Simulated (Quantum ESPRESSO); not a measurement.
TePdSe under changes of volume

One of the cells (22.392 Å³/atom); the others are scaled copies at fixed shape and fractional positions:

```xyz
3
Lattice="3.9274 0.0000 0.0000 -1.9637 3.4013 0.0000 0.0000 0.0000 5.0289" Properties=species:S:1:pos:R:3 pbc="T T T"
Te    0.0000    0.0000    3.6739
Pd    0.0000    2.2675    0.0448
Se    1.9637    1.1338    1.3102
```

The cell comes from a database or a generator and needn't be the stable form of this composition.

* Program: Quantum ESPRESSO 7.5
* Functional: LDA
* Potentials or basis: GBRV 1.5 LDA
* Cutoff: 612 eV
* Density cutoff: 4898 eV
* k mesh: 8 × 8 × 5
* Occupations: fermi-dirac, width 0.05 eV
* Spin: no spin polarisation

```tsv
volume (Å³/atom)	energy over the lowest point (meV/atom)	pressure (GPa)	largest force (eV/Å)
21.049	2.45	2.0	0.631
21.497	0.00	-0.5	0.410
21.945	4.04	-2.6	0.293
22.392	13.79	-4.5	0.237
22.840	?	?	?
23.288	47.82	-7.7	0.431
23.736	70.96	-9.0	0.526
```

Q: What does the run at 22.840 Å³/atom give?

A: Energy over the lowest point 28.59 meV/atom; pressure -6.2 GPa; largest force 0.327 eV/Å.

Worked out: A Birch-Murnaghan fit of order 3 (a polynomial in V^(-2/3)) to the other rows has its minimum at 21.43 Å³/atom with B0 = V·E''(V) = 113 GPa and B' = 5.1 at fixed shape and positions, which overstates the stiffness. It gives 28.59 meV/atom at 22.840 Å³/atom, against the run's 28.59, and -dE/dV = -6.1 GPa, against -6.2.

Energies are extrapolated to zero smearing.

Time and hardware: 7 timed runs behind this (LDA single point; inputs of 3 atoms) took 20 to 26 s of wall time each (median 21 s), on 2 MPI ranks of Arm Neoverse V2. Launch command: `OMP_NUM_THREADS=1 mpirun -n 2 pw.x -nk 2 -in pw.in > pw.out`. The hosts were shared with other jobs, which can slow a run.
